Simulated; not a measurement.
# CoB2W2: what changed settings do

The task: vary one input for CoB2W2 at random, run each variation, and where one fails, undo its changes one group at a time.

Computed with an electronic-structure code (DFT PBE, scalar-relativistic, plane waves, PAW for the reference; the trials change it, as their inputs show, unless a step's input says otherwise).

1 further run of the same task is left out (it didn't finish).

**1. The starting structure**

The structure is orthorhombic, space group Immm (No. 71). The conventional cell has a = 3.177 Å, b = 4.564 Å, c = 7.075 Å, α = 90.00°, β = 90.00°, γ = 90.00°. Around Co (site symmetry mmm) lie 4 B at 2.10 Å. B (site symmetry m2m) is surrounded by 1 B at 1.83 Å and 2 Co at 2.10 Å and 6 W at 2.34 to 2.50 Å. Around W (site symmetry mm2) lie 6 B at 2.34 to 2.50 Å and 4 Co at 2.62 to 2.70 Å.

As a file:

```xyz
5
Lattice="-1.5885 2.2820 3.5375 1.5885 -2.2820 3.5375 1.5885 2.2820 -3.5375" Properties=species:S:1:pos:R:3 pbc="T T T"
Co    0.0000    0.0000    0.0000
B     0.0000    0.9128    3.5375
B     1.5885    1.3692    0.0000
W     1.5885    0.0000    2.0871
W     0.0000    2.2820    1.4504
```

Source of the structure: the Crystallography Open Database. It is taken as it stands there.

**2. The reference run**

The input, input.yaml:

```yaml
crystal:
  lattice:
    - [-1.5885, 2.282, 3.5375]
    - [1.5885, -2.282, 3.5375]
    - [1.5885, 2.282, -3.5375]
  atoms:
    - { symbol: Co, position: [0.0, 0.0, 0.0], spin: 3.0 }
    - { symbol: B, position: [0.7, 0.5, 0.2] }
    - { symbol: B, position: [0.3, 0.5, 0.8] }
    - { symbol: W, position: [0.295, 0.795, 0.5] }
    - { symbol: W, position: [0.705, 0.205, 0.5] }
basis:
  ecutwfc: 420
kpoints:
  mp_grid: { grid: [6, 6, 6] }
hamiltonian:
  xc: pbe
scf:
  occupations: { method: gaussian, width: 0.1 }
  lower_state_search: "off"
output:
  forces: true
  stress: true
  eigenvalues: true
  populations: true
magnetization:
  spin_polarized: true
```

The run is started by

```bash
> dft run input.yaml --threads 1 --pin off --max-ram 1331MiB --backend cpu --events-out ev --progress --plain --runs-dir out
```

The program printed, shortened:

```text
Warning: RAYON_NUM_THREADS=1 ignored (pool sized by the plan → 1); use --threads N
[...]
Pseudopotentials: kind: paw
Pseudopotential: Co, paw, valence charge 17, recommended cutoff 420 eV (normal), Co.paw
Pseudopotential: B, paw, valence charge 3, recommended cutoff 420 eV (normal), B.paw
Pseudopotential: W, paw, valence charge 14, recommended cutoff 420 eV (normal), W.paw
Functional definition: PBE
[...]
Crystal: 5 atoms, lattice volume = 51.293 Å³
Basis set: ecut = 420 eV, 997 PW (Γ), exchange–correlation on 64×64×64 points (8 copies of the dense FFT grid, shifted against one another)
Bands: 33, of which v1, the nominal top of the filled ones, is band 26 counted from 1 (25 counted from 0)
Symmetry: 8 space group operations
Space group: Immm (ITA 71), of the structure as read, at distance tolerance 3.7e-5 Å
Magnetic group: BNS 71.533 (UNI 631), of the structure as read, at distance tolerance 3.7e-5 Å
k-points: 46 of 216
[...]
Starting moments: Σ|m| = 3 μB on 1 of 5 sites
[...]
SCF iter   1: F=—  HF=-26211.589066 eV  |F-HF|=—  |Δ(HF+E_count)|=         —  Δρ=1.55e-1 (↑9.49e-2 ↓1.55e-1)  dr2=1.27e1  dr2_m=6.07e0  M=0.848 μB ∫|m|=1.277 μB  β_m=0.30  ethr=3.10e-3  ⟨swp⟩=5.4  Hψ=11137  notcnv=0
[...]
spin=Collinear: Kerker preconditioning applied to the charge; magnetization (m = ρ↑ − ρ↓) channel mixes plain (no charge-response kernel on spin).
[...]
WARN: the starting moments were not kept: the SCF closed with an absolute magnetisation of 1.9e-6 μB, where they sum to 3 μB in size (1 site). That is at most 0.1 of that sum. Measured as dr2_m measures the in/out step, that magnetisation stands 4.7e-12 eV from none, at or under the [...]
SCF converged after 19 iterations
Magnetization: 0.0000 μB (25.5000 up, 25.5000 down)
Absolute magnetization: 0.0000 μB (∫|ρ↑−ρ↓|, with the PAW one-centre terms)
Spin contamination: 0.0000 ħ² per cell (⟨S²⟩ above its minimum at these occupations)
Per-site moments (μB) at R_I (Å): [(1.244848646981007e-6, 0.8650746471773765), (-1.0510939427769801e-7, 0.7530599999999998), (-1.0510939434842003e-7, 0.7530599999999998), (2.8521788736796596e-8, 0.9638849405085442), (2.8521788680970713e-8, 0.9638849405085442)]
Free energy (F): -26209.937209 eV
[...]
E sigma→0 (E₀):  -26209.933397 eV
Entropy (-TS):   -0.007625 eV (-1.525 meV/atom)
Fermi energy:    21.269701 eV
[...]
--- Forces (eV/Å), atoms counted from 1 ---
  atom   1  Co     0.00000000    -0.00000000     0.00000000
  atom   2  B     -0.00000000     0.31039293     0.00000000
  atom   3  B      0.00000000    -0.31039293     0.00000000
  atom   4  W     -0.00000000    -0.00000000     0.63335485
  atom   5  W      0.00000000     0.00000000    -0.63335485
[...]
--- Stress (GPa, compression-positive) ---
        2.361010       0.000000      -0.000000
        0.000000       2.135957       0.000000
       -0.000000       0.000000       2.596356
  P = ⅓ Tr σ = 2.3644 GPa (23.644 kbar)
--- Band table (eV; the first three rows and the last of 92) ---
[...]
--- Löwdin populations: 5 sites ---
  site symbol       q [e]    m [muB]
     0     Co     16.4166     0.0000
     1      B      3.7192    -0.0000
     2      B      3.7192    -0.0000
     3      W     13.4253     0.0000
     4      W     13.4253     0.0000
  spilling = 0.005773 (of n_electrons = 51.000000)
```

Wall time 49 s (1 thread of an Arm CPU, shared host); peak memory 0.42 GiB.

Per atom:

| atom | Löwdin electrons |
| --- | --- |
| Co1 | 16.42 |
| B2 | 3.72 |
| B3 | 3.72 |
| W4 | 13.43 |
| W5 | 13.43 |

The Löwdin counts miss 0.29 of the 51 electrons, which the atomic orbitals do not span, so they are no charges.

This run gives -5241.9867 eV/atom at zero smearing, pressure 2.36 GPa, largest force 0.633 eV/Å and no gap on the mesh. The moments have vanished. The log warns that the starting moments were lost.

**3. The reference run again, on other settings**

input.yaml, as its differences from that of step 2:

```diff
@@ -6,3 +6,3 @@
   atoms:
-    - { symbol: Co, position: [0.0, 0.0, 0.0], spin: 3.0 }
+    - { symbol: Co, position: [0.0, 0.0, 0.0] }
     - { symbol: B, position: [0.7, 0.5, 0.2] }
@@ -19,3 +19,2 @@
   occupations: { method: gaussian, width: 0.1 }
-  lower_state_search: "off"
 output:
@@ -24,4 +23 @@
   eigenvalues: true
-  populations: true
-magnetization:
-  spin_polarized: true
```

The run is started by

```bash
> dft run input.yaml --threads 1 --pin off --max-ram 1331MiB --backend cpu --events-out ev --progress --plain --runs-dir out
```

The program printed, shortened:

```text
Warning: RAYON_NUM_THREADS=1 ignored (pool sized by the plan → 1); use --threads N
[...]
Pseudopotentials: kind: paw
Pseudopotential: Co, paw, valence charge 17, recommended cutoff 420 eV (normal), Co.paw
Pseudopotential: B, paw, valence charge 3, recommended cutoff 420 eV (normal), B.paw
Pseudopotential: W, paw, valence charge 14, recommended cutoff 420 eV (normal), W.paw
Functional definition: PBE
[...]
Crystal: 5 atoms, lattice volume = 51.293 Å³
Basis set: ecut = 420 eV, 997 PW (Γ), exchange–correlation on 64×64×64 points (8 copies of the dense FFT grid, shifted against one another)
Bands: 31, of which v1, the nominal top of the filled ones, is band 26 counted from 1 (25 counted from 0)
Symmetry: 8 space group operations
Space group: Immm (ITA 71), of the structure as read, at distance tolerance 3.7e-5 Å
k-points: 46 of 216
[...]
SCF iter   1: F=—  HF=-26209.937468 eV  |F-HF|=—  |Δ(HF+E_count)|=         —  Δρ=4.57e-3  dr2=5.48e-3  ethr=1.77e-3  ⟨swp⟩=5.3  Hψ=5527  notcnv=0
[...]
SCF iter   6: F=-26209.937209 eV  HF=-26209.937209 eV  |F-HF|=1.41e-8  |Δ(HF+E_count)|=   2.88e-8  Δρ=8.58e-6  dr2=3.02e-8  ethr=1.96e-10  ⟨swp⟩=7.2  Hψ=6011  notcnv=0
[...]
SCF converged after 6 iterations
Free energy (F): -26209.937209 eV
[...]
E sigma→0 (E₀):  -26209.933397 eV
Entropy (-TS):   -0.007625 eV (-1.525 meV/atom)
Fermi energy:    21.269701 eV
[...]
--- Forces (eV/Å), atoms counted from 1 ---
  atom   1  Co     0.00000000    -0.00000000     0.00000000
  atom   2  B     -0.00000000     0.31031978     0.00000000
  atom   3  B      0.00000000    -0.31031978     0.00000000
  atom   4  W     -0.00000000    -0.00000000     0.63341986
  atom   5  W      0.00000000     0.00000000    -0.63341986
[...]
--- Stress (GPa, compression-positive) ---
        2.360107       0.000000      -0.000000
        0.000000       2.135505       0.000000
       -0.000000       0.000000       2.595537
  P = ⅓ Tr σ = 2.3637 GPa (23.637 kbar)
--- Band table (eV; the first three rows and the last of 46) ---
[...]
```

Wall time 13 s (1 thread of an Arm CPU, shared host); peak memory 0.36 GiB.

Result: -5241.9867 eV/atom at zero smearing, pressure 2.36 GPa, largest force 0.633 eV/Å and no gap on the mesh.

Settings here are deliberately varied, not converged. Energies are extrapolated to zero smearing. Many trials also carry a cap on SCF cycles, which stays when other changes are undone.

**4. Trial 1**

input.yaml, as its differences from that of step 3:

```diff
@@ -16,3 +16,4 @@
 hamiltonian:
-  xc: pbe
+  xc: pbesol
+  dispersion: d3bj
 scf:
```

The run is started by

```bash
> dft run input.yaml --threads 1 --pin off --max-ram 1331MiB --backend cpu --events-out ev --progress --plain --runs-dir out
```

The program printed, shortened:

```text
[...]
SCF converged after 7 iterations
Free energy (F): -25916.456028 eV
[...]
E sigma→0 (E₀):  -25916.452300 eV
Entropy (-TS):   -0.007455 eV (-1.491 meV/atom)
Fermi energy:    21.118745 eV
[...]
--- Forces (eV/Å), atoms counted from 1 ---
  atom   1  Co     0.00000000    -0.00000000     0.00000000
  atom   2  B     -0.00000000     0.39089779     0.00000000
  atom   3  B      0.00000000    -0.39089779     0.00000000
  atom   4  W     -0.00000000    -0.00000000     0.63618574
  atom   5  W      0.00000000     0.00000000    -0.63618574
[...]
--- Stress (GPa, compression-positive) ---
      -13.662213       0.000000      -0.000000
        0.000000     -13.888039       0.000000
       -0.000000       0.000000     -13.548075
  P = ⅓ Tr σ = -13.6994 GPa (-136.994 kbar)
--- Band table (eV; the first three rows and the last of 46) ---
[...]
```

Wall time 10 s (1 thread of an Arm CPU, shared host); peak memory 0.36 GiB.

The run converges in 7 SCF iterations on 46 irreducible k-points: pressure -13.70 GPa, largest force 0.636 eV/Å, no gap on the mesh.

**5. Trial 2**

input.yaml, as its differences from that of step 3:

```diff
@@ -12,3 +12,3 @@
 basis:
-  ecutwfc: 420
+  ecutwfc: 340
 kpoints:
@@ -16,8 +16,10 @@
 hamiltonian:
-  xc: pbe
+  xc: blyp
 scf:
   occupations: { method: gaussian, width: 0.1 }
+  max_iter: 52
 output:
-  forces: true
-  stress: true
+  forces: false
+  stress: false
   eigenvalues: true
+spin: 2
```

The run is started by

```bash
> dft run input.yaml --threads 1 --pin off --max-ram 1331MiB --backend cpu --events-out ev --progress --plain --runs-dir out
```

The program printed:

```text
Error: YAML parse error: error: line 25 column 1: unknown field `spin`, expected one of crystal, accuracy, basis, kpoints, hamiltonian, magnetization, projection, total_charge, correlation, batch, efield, external_charges, scf, relax, neb, saddle, md, ramp, phonons, dielectric, real_time, elastic, magnetic_configurations, gw, evaluate, workflow, output, checkpoint, execution
  --> <input>:25:1
   |
23 |   stress: false
24 |   eigenvalues: true
25 | spin: 2
   | ^ unknown field `spin`, expected one of crystal, accuracy, basis, kpoints, hamiltonian, magnetization, projection, total_charge, correlation, batch, efield, external_charges, scf, relax, neb, saddle, md, ramp, phonons, dielectric, real_time, elastic, magnetic_configurations, gw, evaluate, workflow, output, checkpoint, execution
```

Wall time 0.04 s (1 thread, shared host); peak memory 0.05 GiB.

The program refuses the input.

[end of part 1 of 2]
